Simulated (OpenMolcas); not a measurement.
# Ni⁴⁺ among point charges: CASSCF and CASPT2 levels and susceptibility

How does a field of 8 point charges split the states of Ni⁴⁺, and what χT follows?

Method: state-averaged CASSCF and CASPT2, spin-orbit coupling by RASSI with atomic mean-field integrals. Code: OpenMolcas 26.06.

## 1. Starting point

| Item | Value |
| --- | --- |
| Species | Ni⁴⁺ (nickel, Z = 28, 24 electrons) |
| Basis | ANO-RCC-VDZP [5s4p2d1f], 34 functions |
| Scalar Hamiltonian | DKH2, point nucleus |
| Inactive shells | 1s 2s 2p 3s 3p |
| Active space | 6 electrons in 5 orbitals (3d) |
| Some configurations of this space | 3d6 |
| Orbitals | optimised for each spin and parity, averaged over all roots |

Outer shells as boxes (Hund's rule):

3d6
```
3d [↑↓][↑ ][↑ ][↑ ][↑ ]
```

The ion sits among 8 point charges of -0.8 e arranged as a cube (Oh), 1.86 Å from the ion.

The work runs as a chain of OpenMolcas steps in one folder; each step below is one input file. Labels, J, g values, rates, χT and fits are worked out afterwards by a script from the matrices that RASSI stores. The input lists half of the charges; inversion (Group=XYZ) makes the rest.

## 2. Basis and integrals

a.inp reads:

```
&GATEWAY
Coord
1

Ni 0.0 0.0 0.0
Basis=ANO-RCC-VDZP
Group=XYZ
NoMove
AngMom=0.0 0.0 0.0
AMFI
XField
4 Angstrom 0
1.073872 1.073872 1.073872 -0.800000
1.073872 1.073872 -1.073872 -0.800000
1.073872 -1.073872 1.073872 -0.800000
1.073872 -1.073872 -1.073872 -0.800000
&SEWARD
```

Started as:

```bash
OMP_NUM_THREADS=1 MOLCAS_MEM=1689 MOLCAS_PROJECT=a pymolcas a.inp > a.log
```

The program printed:

```text
Basis set label: NI.ANO-RCC...5S4P2D1F.

      Electronic valence basis set:
      ------------------
      Associated Effective Charge  28.000000 au
      Associated Actual Charge     28.000000 au
      Nuclear Model: Point charge

      Shell  nPrim  nBasis  Cartesian Spherical Contaminant
         s      21       5        X
         p      15       4        X
         d      10       2                 X
         f       6       1                 X
                  Relativistic Douglas-Kroll-Hess integrals:
                    - DKH order of Hamiltonian: 2
                    - DKH order of Properties : 0
                  Atomic mean-field integrals
```

## 3. CASSCF: quintets of even parity, 5 roots

a.inp reads:

```
&RASSCF
FileOrb=start.orb
Symmetry=1
Spin=5
nActEl=6 0 0
Inactive=3 6
Ras2=5 0
CIRoot=5 5 1
SDav=5
CIMx=300
Iter=120 100
PrWF=0.3
OrbListing=Nothing
MaxOrb=0
>>> COPY $Project.JobIph JOB001
```

Started as:

```bash
OMP_NUM_THREADS=1 MOLCAS_MEM=1689 MOLCAS_PROJECT=a pymolcas a.inp > a.log
```

start.orb holds the contracted functions of the basis, ordered by shell, or the orbitals of the step before.

The program printed (excerpt; [...] marks lines left out):

```text
[...]
      Number of active orbitals                  5
[...]
      Spin quantum number                      2.0
[...]
      Active orbitals                            5   0
[...]
      Number of CSFs                             5
      Number of root(s) required                 5
[...]
      Convergence after  8 iterations
[...]
      Natural orbitals and occupation numbers for root  1
      sym 1:   1.000000   1.000000   2.000000   1.000000   1.000000
      Natural orbitals and occupation numbers for root  2
      sym 1:   1.000000   1.000000   1.000000   1.000000   2.000000
      Natural orbitals and occupation numbers for root  3
      sym 1:   1.000000   1.000000   1.000000   2.000000   1.000000
::    RASSCF root number  1 Total energy:  -1522.28874121
::    RASSCF root number  2 Total energy:  -1522.28874121
::    RASSCF root number  3 Total energy:  -1522.28335086
::    RASSCF root number  4 Total energy:  -1522.28335086
::    RASSCF root number  5 Total energy:  -1522.28335086
```

## 4. CASSCF: triplets of even parity, 45 roots

a.inp reads:

```
&RASSCF
FileOrb=start.orb
Symmetry=1
Spin=3
nActEl=6 0 0
Inactive=3 6
Ras2=5 0
CIRoot=45 45 1
SDav=45
CIMx=300
Iter=120 100
PrWF=0.3
OrbListing=Nothing
MaxOrb=0
>>> COPY $Project.JobIph JOB002
```

The program printed (excerpt; [...] marks lines left out):

```text
[...]
      Number of active orbitals                  5
[...]
      Spin quantum number                      1.0
[...]
      Active orbitals                            5   0
[...]
      Number of CSFs                            45
      Number of root(s) required                45
[...]
      Convergence after  7 iterations
[...]
      Natural orbitals and occupation numbers for root  1
      sym 1:   1.020671   0.767368   1.571080   1.020710   1.620172
      Natural orbitals and occupation numbers for root  2
      sym 1:   0.767368   1.020672   1.620222   1.020709   1.571030
      Natural orbitals and occupation numbers for root  3
      sym 1:   1.020683   1.020699   1.584067   0.767354   1.607198
::    RASSCF root number  1 Total energy:  -1522.15651450
::    RASSCF root number  2 Total energy:  -1522.15651450
::    RASSCF root number  3 Total energy:  -1522.15651450
[...]
::    RASSCF root number 27 Total energy:  -1522.11899475
::    RASSCF root number 28 Total energy:  -1522.11591353
::    RASSCF root number 29 Total energy:  -1522.11591353
::    RASSCF root number 30 Total energy:  -1522.11591353
```

## 5. CASSCF: singlets of even parity, 50 roots

a.inp reads:

```
&RASSCF
FileOrb=start.orb
Symmetry=1
Spin=1
nActEl=6 0 0
Inactive=3 6
Ras2=5 0
CIRoot=50 50 1
SDav=50
CIMx=300
Iter=120 100
PrWF=0.3
OrbListing=Nothing
MaxOrb=0
>>> COPY $Project.JobIph JOB003
```

The program printed (excerpt; [...] marks lines left out):

```text
[...]
      Number of active orbitals                  5
[...]
      Spin quantum number                      0.0
[...]
      Active orbitals                            5   0
[...]
      Number of CSFs                            50
      Number of root(s) required                50
[...]
      Convergence after  7 iterations
[...]
      Natural orbitals and occupation numbers for root  1
      sym 1:   1.076469   0.731654   1.721376   0.946807   1.523694
      Natural orbitals and occupation numbers for root  2
      sym 1:   0.760151   1.104967   1.523694   0.889813   1.721376
      Natural orbitals and occupation numbers for root  3
      sym 1:   0.816287   0.982910   1.215350   1.015317   1.970137
::    RASSCF root number  1 Total energy:  -1522.09103184
::    RASSCF root number  2 Total energy:  -1522.09103184
::    RASSCF root number  3 Total energy:  -1522.09063069
[...]
::    RASSCF root number 27 Total energy:  -1522.02286989
::    RASSCF root number 28 Total energy:  -1522.02286989
::    RASSCF root number 29 Total energy:  -1521.98415722
::    RASSCF root number 30 Total energy:  -1521.98415722
```

## 6. RASSI: spin-orbit coupling between the states

a.inp reads:

```
&RASSI
NrOfJobIphs=3 5 45 50
1 2 3 4 5
1 2 3 4 5 6 7 8 9 10 11 12 13 14 15 16 17 18 19 20 21 22 23 24 25 26 27
28 29 30 31 32 33 34 35 36 37 38 39 40 41 42 43 44 45
1 2 3 4 5 6 7 8 9 10 11 12 13 14 15 16 17 18 19 20 21 22 23 24 25 26 27
28 29 30 31 32 33 34 35 36 37 38 39 40 41 42 43 44 45 46 47 48 49 50
IphNames
JOB001
JOB002
JOB003
EJob
SpinOrbit
DIPRint=1.0
SOCoupling=1000.0
Subsets=2
Property=9
'ANGMOM' 1 'ANGMOM' 2 'ANGMOM' 3 'MLTPL  1' 1 'MLTPL  1' 2 'MLTPL  1' 3
'AMFI' 1 'AMFI' 2 'AMFI' 3
SOProperty=3
'ANGMOM' 1 'ANGMOM' 2 'ANGMOM' 3
```

The program printed (excerpt; [...] marks lines left out):

```text
SPIN-FREE ENERGIES:
  (Shifted by EMIN (a.u.) =      -1522.2887412098)
 SF State       Relative EMIN(au)   Rel lowest level(eV)    D:o, cm**(-1)      L_eff
     1             0.0000000000        0.0000000000              0.0000         2.0
     2             0.0000000000        0.0000000000              0.0000         2.0
     3             0.0053903510        0.1466789219           1183.0453         2.0
     4             0.0053903510        0.1466789219           1183.0453         2.0
     5             0.0053903510        0.1466789219           1183.0453         2.0
     6             0.1322267054        3.5980719514          29020.4074         5.0
     7             0.1322267054        3.5980719514          29020.4074         5.0
     8             0.1322267054        3.5980719514          29020.4074         5.0
     9             0.1333887644        3.6296931879          29275.4499         5.0
    10             0.1333887644        3.6296931879          29275.4499         5.0
[...]
Eigenvalues of complex Hamiltonian:
   -----------------------------------
  (Shifted by EMIN (a.u.) =      -1522.2887412098)
 SO State       Relative EMIN(au)   Rel lowest level(eV)    D:o, cm**(-1)     J-value
     1            -0.0028118662        0.0000000000              0.0000         3.1
     2            -0.0025330137        0.0075879622             61.2010         1.6
     3            -0.0025330137        0.0075879622             61.2010         3.6
     4            -0.0025330137        0.0075879622             61.2010         3.6
     5            -0.0022665871        0.0148378001            119.6749         3.3
     6            -0.0022665871        0.0148378001            119.6749         2.8
     7            -0.0015896225        0.0332589460            268.2515         2.8
     8            -0.0015896225        0.0332589460            268.2515         3.2
     9            -0.0015896225        0.0332589460            268.2515         2.8
    10            -0.0002084506        0.0708425480            571.3837         2.4
    11             0.0030305732        0.1589808749           1282.2672         2.7
[...]
```

These steps: 28 s of run time, 1 thread of Intel Xeon Platinum 8375C at 2.90GHz (Ice Lake), shared host.

Spin-free states, with their symmetry labels:

| state | degeneracy | E (cm-1) | free-ion L (%) |
| --- | --- | --- | --- |
| 5E | 2 | 0 | D (100) |
| 5T2 | 3 | 1183 | D (100) |
| 3T1 | 3 | 29020 | H (97) |
| 3E | 2 | 29275 | H (100) |
| 3T2 | 3 | 29955 | H (99) |
| 3T1 | 3 | 30196 | H (97) |
| 3T1 | 3 | 32846 | P (81) |
| 3A2 | 1 | 33675 | F (100) |
| 3T2 | 3 | 34017 | F (98) |
| 3T1 | 3 | 34635 | F (83) |
| 3A1 | 1 | 36735 | G (100) |
| 3T1 | 3 | 37135 | G (98) |
| 3E | 2 | 37255 | G (100) |
| 3T2 | 3 | 37931 | G (99) |
| 1E | 2 | 43392 | I (98) |
| 1T2 | 3 | 43480 | I (97) |
| 1A2 | 1 | 43774 | I (100) |
| 1T2 | 3 | 44510 | I (95) |
| 1T1 | 3 | 44559 | I (91) |
| 1A1 | 1 | 44586 | I (87) |
| 1T2 | 3 | 45880 | G (92) |
| 1E | 2 | 46756 | G (98) |
| 1T1 | 3 | 47235 | G (91) |
| 1A1 | 1 | 47695 | G (85) |

With spin-orbit coupling:

```tsv
E (cm-1)	Degeneracy	Label	2S+1
0.0	1	A1	5
61.2	3	T1	5
119.7	2	E	5
268.3	3	T2	5
571.4	1	A2	5
1282	3	T2	5
1661	3	T1	5
1921	2	E	5
2243	3	T2	5
2476	3	T1	5
2643	1	A1	5
29156	1	A1	3
29254	3	T1	3
29378	3	T2	3
29651	2	E	3
29791	3	T1	3
29907	3	T2	3
30066	1	A2	3
30168	3	T2	3
30220	2	E	3
30501	3	T2	3
30603	3	T1	3
30699	2	E	3
30953	3	T1	3
```

The table of states holds 24 of 43 computed; the rest, higher up, is left out.

Powder χT (cm³ K/mol): 0.24 at 2 K, 0.61 at 5 K, 1.21 at 10 K, 2.36 at 20 K, 4.08 at 50 K, 4.69 at 100 K, 4.86 at 150 K, 4.94 at 200 K, 4.97 at 250 K, 4.99 at 300 K.

Orbitals of the lowest block (energies include the constant potential of the surroundings):

| shell | space | energy (hartree) | mean occupation | ⟨r²⟩ (bohr²) |
| --- | --- | --- | --- | --- |
| 1s | inactive | -309.2206 | 2.000 | 0.00389 |
| 2s | inactive | -39.1278 | 2.000 | 0.0700 |
| 2p | inactive | -33.5864 | 6.000 | 0.0566 |
| 3s | inactive | -5.4491 | 2.000 | 0.627 |
| 3p | inactive | -3.7254 | 6.000 | 0.681 |
| 3d | RAS2 |  | 6.000 | 0.889 |

[end of part 1 of 2]
